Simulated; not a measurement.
# Ba2YCu4O8: optical response, part 3 of 3

The task, for Ba2YCu4O8: find the equilibrium cell, relax to small forces and stress, estimate band transport and get the dielectric function.

DFT PBE, scalar-relativistic, plane waves, PAW. Earlier steps stand in the parts before.

**6. Dielectric function**

Input file input.yaml:

```yaml
crystal:
  lattice:
    - [1.9485741478, -13.7315809967, 0.0]
    - [1.9485741478, 13.7315809967, 0.0]
    - [0.0, 0.0, 3.8776825254]
  atoms:
    - { symbol: Ba, position: [0.3642540566, 0.6357459434, 0.5] }
    - { symbol: Ba, position: [0.6357459434, 0.3642540566, 0.5] }
    - { symbol: "Y", position: [0.5, 0.5, 0.5] }
    - { symbol: Cu, position: [0.7872683013, 0.2127316987, 0.0] }
    - { symbol: Cu, position: [0.2127316987, 0.7872683013, 0.0] }
    - { symbol: Cu, position: [0.9384157508, 0.0615842492, 0.0] }
    - { symbol: Cu, position: [0.0615842492, 0.9384157508, 0.0] }
    - { symbol: O, position: [0.8545747538, 0.1454252462, 0.0] }
    - { symbol: O, position: [0.1454252462, 0.8545747538, 0.0] }
    - { symbol: O, position: [0.9479264569, 0.0520735431, 0.5] }
    - { symbol: O, position: [0.0520735431, 0.9479264569, 0.5] }
    - { symbol: O, position: [0.4479521913, 0.5520478087, 0.0] }
    - { symbol: O, position: [0.5520478087, 0.4479521913, 0.0] }
    - { symbol: O, position: [0.2816604809, 0.7183395191, 0.0] }
    - { symbol: O, position: [0.7183395191, 0.2816604809, 0.0] }
basis:
  ecutwfc: 420
kpoints:
  mp_grid: { grid: [10, 10, 10] }
hamiltonian:
  xc: pbe
scf:
  occupations: { method: fermi_dirac, width: 0.15 }
  n_extra_bands: 60
output:
  eigenvalues: true
  optics: { e_range: [0, 14], sigma: 0.1, nscf_kmesh: { grid: [16, 16, 16] } }
checkpoint:
  read: start.run
  write: ck
  compress: false
  write_wavefunctions: false
  write_every: 100000
```

The run is started by

```bash
$ dft run input.yaml --threads 8 --pin off --max-ram 22528MiB --backend cpu --events-out ev --progress --plain --runs-dir out
```

The log of the run:

```text
Warning: checkpoint.read: basis.xc_grid differs: saved 2, current 1 (points along each axis for each point of the dense box; where the key is left out runs that use forces, runs that use the stress, dielectric runs by a finite field, finite-displacement phonons, runs of phonons.displacement_patterns under a GGA or a meta-GGA, phonons by method: dfpt, dielectric runs by the response, runs on support functions, runs on PAW files under a meta-GGA or a hybrid on one, runs at kind: all_electron or under a hybrid on a GGA, runs under a text's formulas of a gradient, and runs on PAW files that evaluate rPW86 or Becke's exchange or LYP's correlation can take a finer level, which can go by the root key accuracy; a number is taken as typed: the saved number, typed, holds this deck to the state's level, where the deck is accepted there); the SCF iterates at this deck's level from the saved density; a trajectory continued from that state goes on on another energy surface; basis.xc_grid: 2, typed and accepted, keeps it on the saved one
Warning: RAYON_NUM_THREADS=8 ignored (pool sized by the plan → 8); use --threads N
basis.fft_grid_basis auto: the FFT boxes are laid along the combinations [[1, 1, 0], [0, 1, 0], [0, 0, 1]] of the cell's own vectors, 3.897, 13.869 and 3.878 Å long. The dense box has 27×96×27 points. Along the cell's own vectors, as sized, it would have 96×96×27, 3.56 times as many. Of the 8 symmetry operations that the crystal satisfies within crystal.symmetry.tolerance (time reversal apart; of a slab, those that keep its plane) the dense box along the cell's own vectors carries 8, and the one as laid loses 4 of those. basis.fft_grid_basis: typed keeps the cell's own vectors: state it where this run's energies or levels are differenced outside the engine with another run's, or held beside a run that keeps those vectors.
scf.n_extra_bands = 60 over 78 filled bands (N_el = 155.0): the run solves 138 bands
Engine: dft, x86_64-unknown-linux-gnu
Pseudopotentials: kind: paw
Pseudopotential: Ba, paw, valence charge 10, recommended cutoff 420 eV (normal), Ba.paw
Pseudopotential: Y, paw, valence charge 11, recommended cutoff 420 eV (normal), Y.paw
Pseudopotential: Cu, paw, valence charge 19, recommended cutoff 420 eV (normal), Cu.paw
Pseudopotential: O, paw, valence charge 6, recommended cutoff 420 eV (normal), O.paw
Functional definition: PBE
  parameter kappa = 0.804
  parameter beta = 0.06672455060314922
  exchange = pbe_x(kappa = kappa, mu = beta*pi^2/3)
  correlation = pbe_c(beta = beta)
Crystal: 15 atoms, lattice volume = 207.510 Å³
Basis set: ecut = 420 eV, 4091 PW (Γ), FFT grids on a1+a2, a2, a3
Bands: 138, of which v1, the nominal top of the filled ones, is band 78 counted from 1 (77 counted from 0)
Symmetry: 8 space group operations
Space group: Cmmm (ITA 65), of the structure as read, at distance tolerance 5.9e-5 Å
k-points: 186 of 1000
Non-local potential: Ba, projectors of the file, l = 0: 3, l = 1: 2, l = 2: 2, l = 3: 2
Non-local potential: Y, projectors of the file, l = 0: 3, l = 1: 2, l = 2: 2, l = 3: 1
Non-local potential: Cu, projectors of the file, l = 0: 3, l = 1: 2, l = 2: 3, l = 3: 1
Non-local potential: O, projectors of the file, l = 0: 2, l = 1: 2, l = 2: 1
PAW form: soft (Blöchl's): semilocal exchange-correlation on the pseudo side does not see the compensation charge
PAW one-centre angular grid: Ba, 194 points (default); XC on 64 Gauss nodes
PAW one-centre angular grid: Y, 590 points (default); XC on 64 Gauss nodes
PAW one-centre angular grid: Cu, 590 points (default); XC on 64 Gauss nodes
PAW one-centre angular grid: O, 110 points (default); XC on 64 Gauss nodes
Initial density: read from a saved state, or passed on in memory by an earlier SCF of this step, an earlier step, the calling program or the single point that the run made first
Initial wavefunctions: pseudopotential atomic-orbital guess
Functional: x = pbe(κ = 0.804, μ = 0.2195149727645171), c = pbe(β = 0.06672455060314922)
iter 1 solved again at ethr=1.12e-8 eV; its pass at ethr=3.10e-3 eV (dr2=1.73e-5 eV) is discarded
SCF iter   1: F=—  HF=-46793.353185 eV  |F-HF|=—  |Δ(HF+E_count)|=         —  Δρ=8.19e-6  dr2=7.56e-8  ethr=1.12e-8  ⟨swp⟩=7.0  Hψ=237802  notcnv=0  defer=15
preconditioner: auto → LDOS  [metal: Δε(μ)=0.017 eV  Ē_g=17.310 eV  σ=0.150 eV  W_gap=0.03  n_scr=68 (ndim 8)  ℏωp=28.4 eV  f_vac=0.059  D(μ)=3.76/eV (n_scr^D=20)  β→1.0]
SCF iter   2: F=—  HF=-46793.353187 eV  |F-HF|=—  |Δ(HF+E_count)|=   1.38e-6  Δρ=4.27e-6  dr2=8.23e-8  ethr=4.88e-11  ⟨swp⟩=2.4  Hψ=38164  notcnv=0  defer=9
SCF iter   3: F=—  HF=-46793.353187 eV  |F-HF|=—  |Δ(HF+E_count)|=   3.91e-9  Δρ=1.10e-6  dr2=3.04e-9  ethr=4.88e-11  ⟨swp⟩=1.0  Hψ=22571  notcnv=0  defer=9
SCF iter   4: F=—  HF=-46793.353187 eV  |F-HF|=—  |Δ(HF+E_count)|=   1.11e-9  Δρ=8.51e-7  dr2=3.06e-9  ethr=1.96e-12  ⟨swp⟩=2.0  Hψ=35489  notcnv=0  defer=9
SCF iter   5: F=—  HF=-46793.353187 eV  |F-HF|=—  |Δ(HF+E_count)|=  7.57e-10  Δρ=3.01e-7  dr2=2.43e-10  ethr=1.96e-12  ⟨swp⟩=2.1  Hψ=29244  notcnv=0  defer=9
SCF iter   6: F=—  HF=-46793.353187 eV  |F-HF|=—  |Δ(HF+E_count)|=  1.46e-11  Δρ=8.75e-8  dr2=1.17e-11  ethr=1.00e-12  ⟨swp⟩=1.2  Hψ=22221  notcnv=0  defer=9
SCF iter   7: F=-46793.353187 eV  HF=-46793.353187 eV  |F-HF|=2.18e-11  |Δ(HF+E_count)|=    0.00e0  Δρ=1.57e-8  dr2=3.30e-13  ethr=1.00e-12  ⟨swp⟩=9.0  Hψ=82086  notcnv=0
SCF 1 converged in 7 iterations: F = -46793.353187 eV  dr2 = 3.30e-13
NSCF: frozen V_eff on 657 k-points
Optics k sum: 0 of 657 k-points
[...]
```

It took 32 min on 8 threads of AMD EPYC 7R43 (Zen 3), shared host.

The run hit its time limit, so its numbers aren't used.

**7. Summary of results**

The summary covers parts 1 to 3. Changes of volume or cell count from the first structure of part 1.

```
                                                               quantity                                                                       value
                                            relaxed cell (conventional)  a = 3.897 Å, b = 27.463 Å, c = 3.878 Å, α = 90.00°, β = 90.00°, γ = 90.00°
                                                   space group (0.01 Å)                                                               Cmmm (No. 65)
                                                                 volume                                                               13.83 Å³/atom
formation energy (elements from runs with the same settings, not shown)                                                               -1.67 eV/atom
                          plasma energy from the transport run at 300 K                                                         4.89, 0.57, 3.19 eV
                                       states at the chemical potential                                                        3.67 per eV per cell
```

What this shows: Relaxation raised the volume by 2.5 %. PBE usually gives cells somewhat too large. 1 run did not end normally (timeout), so the aim is met only in part. The conductivity over τ varies by a factor of 74.4 between the axes. κe/(σT) is 2.41×10⁻⁸ W·Ω/K², against 2.44 for the Wiedemann–Franz law. Seebeck coefficients of a few μV/K are small differences, uncertain even in sign. Spin polarisation is off in the runs that give these values; a magnetic solution could lie lower. For a metal these values are sensitive to the k mesh.
